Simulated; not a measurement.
# AlGaN₂: a line through a two-coordinate scan

One line of a two-coordinate grid on AlGaN2 (P-4m2, No. 115; 4 atoms in the cell): equal normal strain along x, y and z is varied, at equal engineering shear yz, xz and xy = 0.0 %.

Program: an electronic-structure code. Level of theory: DFT LDA, scalar-relativistic, plane waves, PAW. These are calculated values, not measurements.

3 further runs of the same task are left out: 3 set aside as unsound or not needed.

## (1) The system as given

The structure is tetragonal, space group P-4m2 (No. 115). Conventional cell: a = 3.115 Å, b = 3.115 Å, c = 4.384 Å, α = 90.00°, β = 90.00°, γ = 90.00°. Al (site symmetry -4m2) is surrounded by 4 N at 1.88 Å. Ga (site symmetry -4m2) has 4 N at 1.93 Å as nearest neighbours. N (site symmetry 2mm) is surrounded by 2 Al at 1.88 Å and 2 Ga at 1.93 Å.

Coordinates:

```cif
data_structure
_symmetry_space_group_name_H-M 'P-4m2'
_symmetry_Int_Tables_number 115
_cell_length_a 3.1152
_cell_length_b 3.1152
_cell_length_c 4.3839
_cell_angle_alpha 90.000
_cell_angle_beta 90.000
_cell_angle_gamma 90.000
_cell_volume 42.54
loop_
_atom_site_label
_atom_site_type_symbol
_atom_site_symmetry_multiplicity
_atom_site_Wyckoff_symbol
_atom_site_fract_x
_atom_site_fract_y
_atom_site_fract_z
_atom_site_occupancy
Al1 Al 1 c 0.50000 0.50000 0.50000 1
Ga1 Ga 1 a 0.00000 0.00000 0.00000 1
N1 N 2 g 0.50000 0.00000 0.74007 1
```

It goes back to an entry of the Materials Project, which need not be the stable form.

This cell was relaxed beforehand with the same method: volume 10.64 Å³/atom, gap on the mesh 3.06 eV.

## (2) The scan

The energy is mapped over two homogeneous strains (x along [1 0 0], y along [0 1 0], z along [0 0 1] of the conventional cell).

- equal engineering shear yz, xz and xy: 5 values from −11.0 to 11.0 %
- equal normal strain along x, y and z: 5 values from −3.0 to 3.0 %

Relaxed at each point: the atoms inside the fixed cell. Energies count from the relaxed crystal. Points are written as (first, second).

## (3) Grid point (0.0 %, −3.0 %)

The input, input.yaml:

```yaml
crystal:
  lattice:
    - [3.0217565093, 0.0, 0.0]
    - [0.0, 3.0217565093, 0.0]
    - [0.0, 0.0, 4.2524207801]
  atoms:
    - { symbol: Al, position: [0.5, 0.5, 0.5] }
    - { symbol: Ga, position: [0.0, 0.0, 0.0] }
    - { symbol: "N", position: [0.5, 0.0, 0.740073839] }
    - { symbol: "N", position: [0.0, 0.5, 0.259926161] }
basis:
  ecutwfc: 520.0
kpoints:
  mp_grid: { grid: [8, 8, 6] }
hamiltonian:
  xc: lda
  pseudopotentials: { kind: paw, paw: { folder: soft_1 } }
scf:
  occupations: { method: gaussian, width: 0.05 }
output:
  forces: true
  stress: true
  eigenvalues: true
relax:
  adjacent_minimum: "off"
  f_tol: 0.01
  max_steps: 30
```

On the command line:

```console
dft run input.yaml --threads 1 --pin off --max-ram 2048MiB --backend cpu --events-out ev --progress --plain --runs-dir out
```

Log (excerpt; [...] marks lines left out):

```text
Warning: <dir> the record states the generating functional pbe (its physics header spells it `PBE`), which answers neither for hamiltonian.xc's functional nor for the lda family's — results may be inconsistent (PPs are generated against a specific XC)
[...]
Warning: output.stress: scf.convergence.dr2_threshold = 1e-7 eV (the SCF's general default) is looser than the 4e-10 eV advised for a printed stress (1e-10 eV for each atom of the cell: 4). What an SCF threshold leaves in a stress goes as its square root, and in the free energy as the [...]
Warning: RAYON_NUM_THREADS=1 ignored (pool sized by the plan → 1); use --threads N
[...]
Pseudopotentials: kind: paw
Pseudopotential: Al, paw, valence charge 3, recommended cutoff 420 eV (normal), <dir>
Pseudopotential: Ga, paw, valence charge 13, recommended cutoff 420 eV (normal), <dir>
Pseudopotential: N, paw, valence charge 5, recommended cutoff 420 eV (normal), <dir>
Functional definition: SPW92
[...]
Crystal: 4 atoms, lattice volume = 38.829 Å³
Basis set: ecut = 520 eV, 1055 PW (Γ)
Bands: 17, of which v1, the nominal top of the filled ones, is band 13 counted from 1 (12 counted from 0)
Symmetry: 8 space group operations
Space group: P-4m2 (ITA 115), of the structure as read, at distance tolerance 3.4e-5 Å
k-points: 60 of 384 (time reversal used)
[...]
SCF iter   1: F=—  HF=-4974.111821 eV  |F-HF|=—  |Δ(HF+E_count)|=         —  Δρ=1.40e-1  dr2=7.31e0  ethr=3.10e-3  ⟨swp⟩=5.2  Hψ=4945  notcnv=0
[...]
relax step   1: F+E_penalty+E_count = -4971.65953620 eV  Δ(F+E_penalty+E_count) = +0.000e0 eV  max|allowed force component| = 5.026e-2 eV/Å  Δτ_max = 0.0000 Å  (7 SCF iters, dr2 threshold 2.50e-6 eV, accepted)
[...]
relax step   2: F+E_penalty+E_count = -4971.65959626 eV  Δ(F+E_penalty+E_count) = -6.006e-5 eV  max|allowed force component| = 2.464e-2 eV/Å  Δτ_max = 0.0008 Å  (6 SCF iters, dr2 threshold 1.58e-7 eV, accepted)
[...]
relax step   3: F+E_penalty+E_count = -4971.65961535 eV  Δ(F+E_penalty+E_count) = -1.909e-5 eV  max|allowed force component| = 8.232e-5 eV/Å  Δτ_max = 0.0008 Å  (6 SCF iters, accepted)
SCF converged after 6 iterations
Free energy (F): -4971.659615 eV
[...]
E sigma→0 (E₀):  -4971.659615 eV
Fermi energy:    11.320362 eV
[...]
--- Forces (eV/Å), atoms counted from 1 ---
  atom   1  Al    -0.00000000     0.00000000     0.00000000
  atom   2  Ga     0.00000000     0.00000000     0.00000000
  atom   3  N      0.00000000     0.00000000    -0.00008232
  atom   4  N      0.00000000     0.00000000     0.00008232
[...]
--- Stress (GPa, compression-positive) ---
       22.847594       0.000000      -0.000000
        0.000000      22.847594       0.000000
       -0.000000       0.000000      22.523401
  P = ⅓ Tr σ = 22.7395 GPa (227.395 kbar)
--- Band table (eV; the first three rows and the last of 60) ---
  k-point 0: bands = ["-6.5906", "-4.7783", "-3.4958", "-3.4958", "-3.4500", "-3.2046", "-1.9752", "3.6787", "7.0381", "7.0381", "9.3819", "9.6783", "9.6783", "13.2754", "13.4308", "17.7601", "21.7196"]
[...]
--- Relaxed structure (3 steps of the walk, 3 accepted, 0 SCFs on fresh bases) ---
  F+E_penalty+E_count = -4971.65961535 eV   max|allowed force component| = 8.232e-5 eV/Å
  atoms:
    - { symbol: Al, position: [0.5, 0.5, 0.5] }
    - { symbol: Ga, position: [1.493799481614501e-35, 0.0, -6.374029220951228e-21] }
    - { symbol: N, position: [0.5, 0.0, 0.7397035613255246] }
    - { symbol: N, position: [2.6888390669061017e-35, 0.5, 0.26029643867447555] }
```

Wall time 12 s (1 thread of AMD EPYC 7R43 (Zen 3), shared host); peak memory 0.41 GiB.

Relaxation path:

```
step  energy from step 1 (eV/cell)  largest force component (eV/Å)
   1                        0.0000                          0.0503
   2                       -0.0001                          0.0246
   3                       -0.0001                          0.0001
```

Step 1 is the start.

On the map this point reads 61 meV/atom.

## (4) Grid point (0.0 %, −1.5 %)

input.yaml: that of step 3 with these lines changed.

```diff
@@ -2,5 +2,5 @@
   lattice:
-    - [3.0217565093, 0.0, 0.0]
-    - [0.0, 3.0217565093, 0.0]
-    - [0.0, 0.0, 4.2524207801]
+    - [3.0684847028, 0.0, 0.0]
+    - [0.0, 3.0684847028, 0.0]
+    - [0.0, 0.0, 4.3181798644]
   atoms:
```

On the command line:

```console
dft run input.yaml --threads 1 --pin off --max-ram 2048MiB --backend cpu --events-out ev --progress --plain --runs-dir out
```

Log (excerpt; [...] marks lines left out):

```text
Warning: <dir> the record states the generating functional pbe (its physics header spells it `PBE`), which answers neither for hamiltonian.xc's functional nor for the lda family's — results may be inconsistent (PPs are generated against a specific XC)
[...]
Warning: output.stress: scf.convergence.dr2_threshold = 1e-7 eV (the SCF's general default) is looser than the 4e-10 eV advised for a printed stress (1e-10 eV for each atom of the cell: 4). What an SCF threshold leaves in a stress goes as its square root, and in the free energy as the [...]
Warning: RAYON_NUM_THREADS=1 ignored (pool sized by the plan → 1); use --threads N
[...]
[... 5 set-up lines as earlier in the session ...]
[...]
Crystal: 4 atoms, lattice volume = 40.658 Å³
Basis set: ecut = 520 eV, 1069 PW (Γ)
Bands: 17, of which v1, the nominal top of the filled ones, is band 13 counted from 1 (12 counted from 0)
[...]
SCF converged after 6 iterations
Free energy (F): -4971.845453 eV
[...]
E sigma→0 (E₀):  -4971.845453 eV
Fermi energy:    10.661169 eV
[...]
--- Forces (eV/Å), atoms counted from 1 ---
  atom   1  Al    -0.00000000     0.00000000     0.00000000
  atom   2  Ga     0.00000000     0.00000000     0.00000000
  atom   3  N      0.00000000     0.00000000    -0.00908325
  atom   4  N      0.00000000     0.00000000     0.00908325
[...]
--- Stress (GPa, compression-positive) ---
       10.317422       0.000000      -0.000000
        0.000000      10.317422       0.000000
       -0.000000       0.000000      10.186115
  P = ⅓ Tr σ = 10.2737 GPa (102.737 kbar)
--- Band table (eV; the first three rows and the last of 60) ---
  k-point 0: bands = ["-6.8735", "-5.2640", "-4.1156", "-4.1156", "-4.0692", "-3.8611", "-2.5932", "3.1982", "6.5064", "6.5064", "8.7693", "9.0244", "9.0244", "12.4252", "12.5715", "16.8568", "20.6914"]
[...]
--- Relaxed structure (2 steps of the walk, 2 accepted, 0 SCFs on fresh bases) ---
  F+E_penalty+E_count = -4971.84545268 eV   max|allowed force component| = 9.083e-3 eV/Å
  atoms:
    - { symbol: Al, position: [0.5, 0.5, 0.5] }
    - { symbol: Ga, position: [9.807008440873417e-36, 0.0, -6.276962786010255e-21] }
    - { symbol: N, position: [0.5, 0.0, 0.7399953433124943] }
    - { symbol: N, position: [1.7652615193572152e-35, 0.5, 0.2600046566875057] }
```

Run time: 9 s. Hardware: 1 thread of AMD EPYC 7R43 (Zen 3), shared host; peak memory 0.42 GiB.

The steps of the relaxation:

| step | energy from step 1 (eV/cell) | largest force component (eV/Å) |
| --- | --- | --- |
| 1 | 0.0000 | 0.0188 |
| 2 | 0.0000 | 0.0091 |

Step 1 is the start.

That is 15 meV/atom from the zero.

## (5) Point (0.0 %, 0.0 %)

input.yaml: that of step 4 with these lines changed.

```diff
@@ -2,5 +2,5 @@
   lattice:
-    - [3.0684847028, 0.0, 0.0]
-    - [0.0, 3.0684847028, 0.0]
-    - [0.0, 0.0, 4.3181798644]
+    - [3.1152128962, 0.0, 0.0]
+    - [0.0, 3.1152128962, 0.0]
+    - [0.0, 0.0, 4.3839389486]
   atoms:
```

On the command line:

```console
dft run input.yaml --threads 1 --pin off --max-ram 2048MiB --backend cpu --events-out ev --progress --plain --runs-dir out
```

Log (excerpt; [...] marks lines left out):

```text
Warning: <dir> the record states the generating functional pbe (its physics header spells it `PBE`), which answers neither for hamiltonian.xc's functional nor for the lda family's — results may be inconsistent (PPs are generated against a specific XC)
[...]
Warning: output.stress: scf.convergence.dr2_threshold = 1e-7 eV (the SCF's general default) is looser than the 4e-10 eV advised for a printed stress (1e-10 eV for each atom of the cell: 4). What an SCF threshold leaves in a stress goes as its square root, and in the free energy as the [...]
Warning: RAYON_NUM_THREADS=1 ignored (pool sized by the plan → 1); use --threads N
[...]
[... 5 set-up lines as earlier in the session ...]
[...]
Crystal: 4 atoms, lattice volume = 42.544 Å³
Basis set: ecut = 520 eV, 1141 PW (Γ)
Bands: 17, of which v1, the nominal top of the filled ones, is band 13 counted from 1 (12 counted from 0)
[...]
SCF converged after 6 iterations
Free energy (F): -4971.903613 eV
[...]
E sigma→0 (E₀):  -4971.903613 eV
Fermi energy:    9.938048 eV
[...]
--- Forces (eV/Å), atoms counted from 1 ---
  atom   1  Al    -0.00000000     0.00000000     0.00000000
  atom   2  Ga     0.00000000     0.00000000     0.00000000
  atom   3  N      0.00000000     0.00000000    -0.00040794
  atom   4  N      0.00000000     0.00000000     0.00040794
[...]
--- Stress (GPa, compression-positive) ---
       -0.005129       0.000000      -0.000000
        0.000000      -0.005129       0.000000
       -0.000000       0.000000       0.002102
  P = ⅓ Tr σ = -0.0027 GPa (-0.027 kbar)
--- Band table (eV; the first three rows and the last of 60) ---
  k-point 0: bands = ["-7.1400", "-5.7327", "-4.7145", "-4.7145", "-4.6690", "-4.4932", "-3.1811", "2.7458", "6.0054", "6.0054", "8.1853", "8.4083", "8.4083", "11.4673", "11.9117", "15.9893", "19.7123"]
[...]
--- Relaxed structure (2 steps of the walk, 2 accepted, 0 SCFs on fresh bases) ---
  F+E_penalty+E_count = -4971.90361308 eV   max|allowed force component| = 4.079e-4 eV/Å
  atoms:
    - { symbol: Al, position: [0.5, 0.5, 0.49999999999999994] }
    - { symbol: Ga, position: [0.0, 0.0, 0.0] }
    - { symbol: N, position: [0.5, 0.0, 0.740073839] }
    - { symbol: N, position: [0.0, 0.5, 0.25992616099999993] }
```

Wall time 9.4 s (1 thread of AMD EPYC 7R43 (Zen 3), shared host); peak memory 0.42 GiB.

Step by step:

```csv
step,energy from step 1 (eV/cell),largest force component (eV/Å)
1,0.0000,0.0005
2,0.0000,0.0004
```

Step 1 is the start.

Energy on the map's scale: 0 meV/atom.

## (6) A further run, with the input changed

input.yaml: that of step 5 with these lines changed.

```diff
@@ -19,6 +19,7 @@
   occupations: { method: gaussian, width: 0.05 }
+  max_iter: 80
 output:
   forces: true
+  eigenvalues: true
   stress: true
-  eigenvalues: true
 relax:
@@ -27 +28,2 @@
   max_steps: 30
+total_charge: 6
```

On the command line:

```console
dft run input.yaml --threads 1 --pin off --max-ram 2048MiB --backend cpu --events-out ev --progress --plain --runs-dir out
```

Log (excerpt; [...] marks lines left out):

```text
Warning: <dir> the record states the generating functional pbe (its physics header spells it `PBE`), which answers neither for hamiltonian.xc's functional nor for the lda family's — results may be inconsistent (PPs are generated against a specific XC)
[...]
Warning: output.stress: scf.convergence.dr2_threshold = 1e-7 eV (the SCF's general default) is looser than the 4e-10 eV advised for a printed stress (1e-10 eV for each atom of the cell: 4). What an SCF threshold leaves in a stress goes as its square root, and in the free energy as the [...]
Warning: RAYON_NUM_THREADS=1 ignored (pool sized by the plan → 1); use --threads N
[...]
[... 5 set-up lines as earlier in the session ...]
[...]
Crystal: 4 atoms, lattice volume = 42.544 Å³
Basis set: ecut = 520 eV, 1141 PW (Γ)
Bands: 14, of which v1, the nominal top of the filled ones, is band 10 counted from 1 (9 counted from 0)
[...]
SCF converged after 5 iterations
Free energy (F): -5007.608476 eV
[...]
E sigma→0 (E₀):  -5007.607492 eV
Entropy (-TS):   -0.001967 eV (-0.492 meV/atom)
Fermi energy:    3.611572 eV
[...]
--- Forces (eV/Å), atoms counted from 1 ---
  atom   1  Al    -0.00000000     0.00000000     0.00000000
  atom   2  Ga    -0.00000000     0.00000000     0.00000000
  atom   3  N     -0.00000000     0.00000000    -0.00093734
  atom   4  N      0.00000000     0.00000000     0.00093734
[...]
--- Stress (GPa, compression-positive) ---
      151.094077       0.000000       0.000000
        0.000000     151.094077       0.000000
        0.000000       0.000000     129.464698
  P = ⅓ Tr σ = 143.8843 GPa (1438.843 kbar)
--- Band table (eV; the first three rows and the last of 60) ---
  k-point 0: bands = ["-10.2065", "-9.0778", "-5.8711", "-5.8711", "-5.4807", "-5.2640", "-3.8782", "2.7148", "2.8407", "2.8407", "5.1758", "5.4915", "5.4915", "11.8300"]
[...]
--- Relaxed structure (7 steps of the walk, 7 accepted, 0 SCFs on fresh bases) ---
  F+E_penalty+E_count = -5007.60847584 eV   max|allowed force component| = 9.373e-4 eV/Å
  atoms:
    - { symbol: Al, position: [0.5, 0.5, 0.49999999999999994] }
    - { symbol: Ga, position: [-1.3137468507578131e-34, 0.0, -1.5827989361309756e-18] }
    - { symbol: N, position: [0.5, 0.0, 0.8321160823060719] }
    - { symbol: N, position: [-1.7851501325003228e-33, 0.5, 0.1678839176939279] }
```

Run time: 32 s. Hardware: 1 thread of AMD EPYC 7R43 (Zen 3), shared host; peak memory 0.41 GiB.

## (7) A look at that input

The run converged and reported no error, with warnings (pseudo functional mismatch, stress scf threshold loose). It gives a pressure of 144 GPa, far from the sound run.

Look at the input: total_charge is 6. The net charge is not the one intended, so the run treats another number of electrons.

The way back: delete total_charge (the default then holds).

| run | ending | energy change | pressure (GPa) | gap (eV) | force (eV/Å) | cycles | time |
| --- | --- | --- | --- | --- | --- | --- | --- |
| step 5 | converged | - | 0.0 | 3.06 | 0.00 | - | 9.4 s |
| altered | converged | not comparable | 143.9 | 0.00 | 0.00 | - | 32 s |

Total energies don't compare across a change of charge; the pressure goes from 0.0 to 143.9 GPa and the Fermi level moves into a band, so no gap parts filled from empty levels (it was 3.06 eV). A charged periodic cell is neutralised by a uniform background, so its energy and pressure also depend on the cell's size. Cost: 32 s against 9.4 s.

## (8) Point (0.0 %, 1.5 %)

input.yaml: that of step 5 with these lines changed.

```diff
@@ -2,5 +2,5 @@
   lattice:
-    - [3.1152128962, 0.0, 0.0]
-    - [0.0, 3.1152128962, 0.0]
-    - [0.0, 0.0, 4.3839389486]
+    - [3.1619410896, 0.0, 0.0]
+    - [0.0, 3.1619410896, 0.0]
+    - [0.0, 0.0, 4.4496980328]
   atoms:
```

On the command line:

```console
dft run input.yaml --threads 1 --pin off --max-ram 2048MiB --backend cpu --events-out ev --progress --plain --runs-dir out
```

Log (excerpt; [...] marks lines left out):

```text
Warning: <dir> the record states the generating functional pbe (its physics header spells it `PBE`), which answers neither for hamiltonian.xc's functional nor for the lda family's — results may be inconsistent (PPs are generated against a specific XC)
[...]
Warning: output.stress: scf.convergence.dr2_threshold = 1e-7 eV (the SCF's general default) is looser than the 4e-10 eV advised for a printed stress (1e-10 eV for each atom of the cell: 4). What an SCF threshold leaves in a stress goes as its square root, and in the free energy as the [...]
Warning: RAYON_NUM_THREADS=1 ignored (pool sized by the plan → 1); use --threads N
[...]
[... 5 set-up lines as earlier in the session ...]
[...]
Crystal: 4 atoms, lattice volume = 44.488 Å³
Basis set: ecut = 520 eV, 1213 PW (Γ)
Bands: 17, of which v1, the nominal top of the filled ones, is band 13 counted from 1 (12 counted from 0)
[...]
SCF converged after 6 iterations
Free energy (F): -4971.850573 eV
[...]
E sigma→0 (E₀):  -4971.850573 eV
Fermi energy:    9.191930 eV
[...]
--- Forces (eV/Å), atoms counted from 1 ---
  atom   1  Al    -0.00000000     0.00000000     0.00000000
  atom   2  Ga    -0.00000000     0.00000000     0.00000000
  atom   3  N      0.00000000     0.00000000     0.00748038
  atom   4  N      0.00000000     0.00000000    -0.00748038
[...]
--- Stress (GPa, compression-positive) ---
       -8.452818       0.000000      -0.000000
        0.000000      -8.452818       0.000000
       -0.000000       0.000000      -8.338333
  P = ⅓ Tr σ = -8.4147 GPa (-84.147 kbar)
--- Band table (eV; the first three rows and the last of 60) ---
  k-point 0: bands = ["-7.3918", "-6.1874", "-5.2923", "-5.2923", "-5.2488", "-5.1003", "-3.7379", "2.3196", "5.5330", "5.5330", "7.6311", "7.8276", "7.8276", "10.5556", "11.2902", "15.1548", "18.7810"]
[...]
--- Relaxed structure (2 steps of the walk, 2 accepted, 0 SCFs on fresh bases) ---
  F+E_penalty+E_count = -4971.85057335 eV   max|allowed force component| = 7.480e-3 eV/Å
  atoms:
    - { symbol: Al, position: [0.5, 0.5, 0.49999999999999994] }
    - { symbol: Ga, position: [0.0, 0.0, 0.0] }
    - { symbol: N, position: [0.5, 0.0, 0.740073839] }
    - { symbol: N, position: [0.0, 0.5, 0.259926161] }
```

Wall time 8.4 s (1 thread of AMD EPYC 7R43 (Zen 3), shared host); peak memory 0.43 GiB.

Step by step:

```csv
step,E - E(step 1) (eV/cell),largest force component (eV/Å)
1,0.0000,0.0074
2,0.0000,0.0075
```

Step 1 is the start.

Energy on the map's scale: 13 meV/atom.

(Part 1 of 2 ends here.)
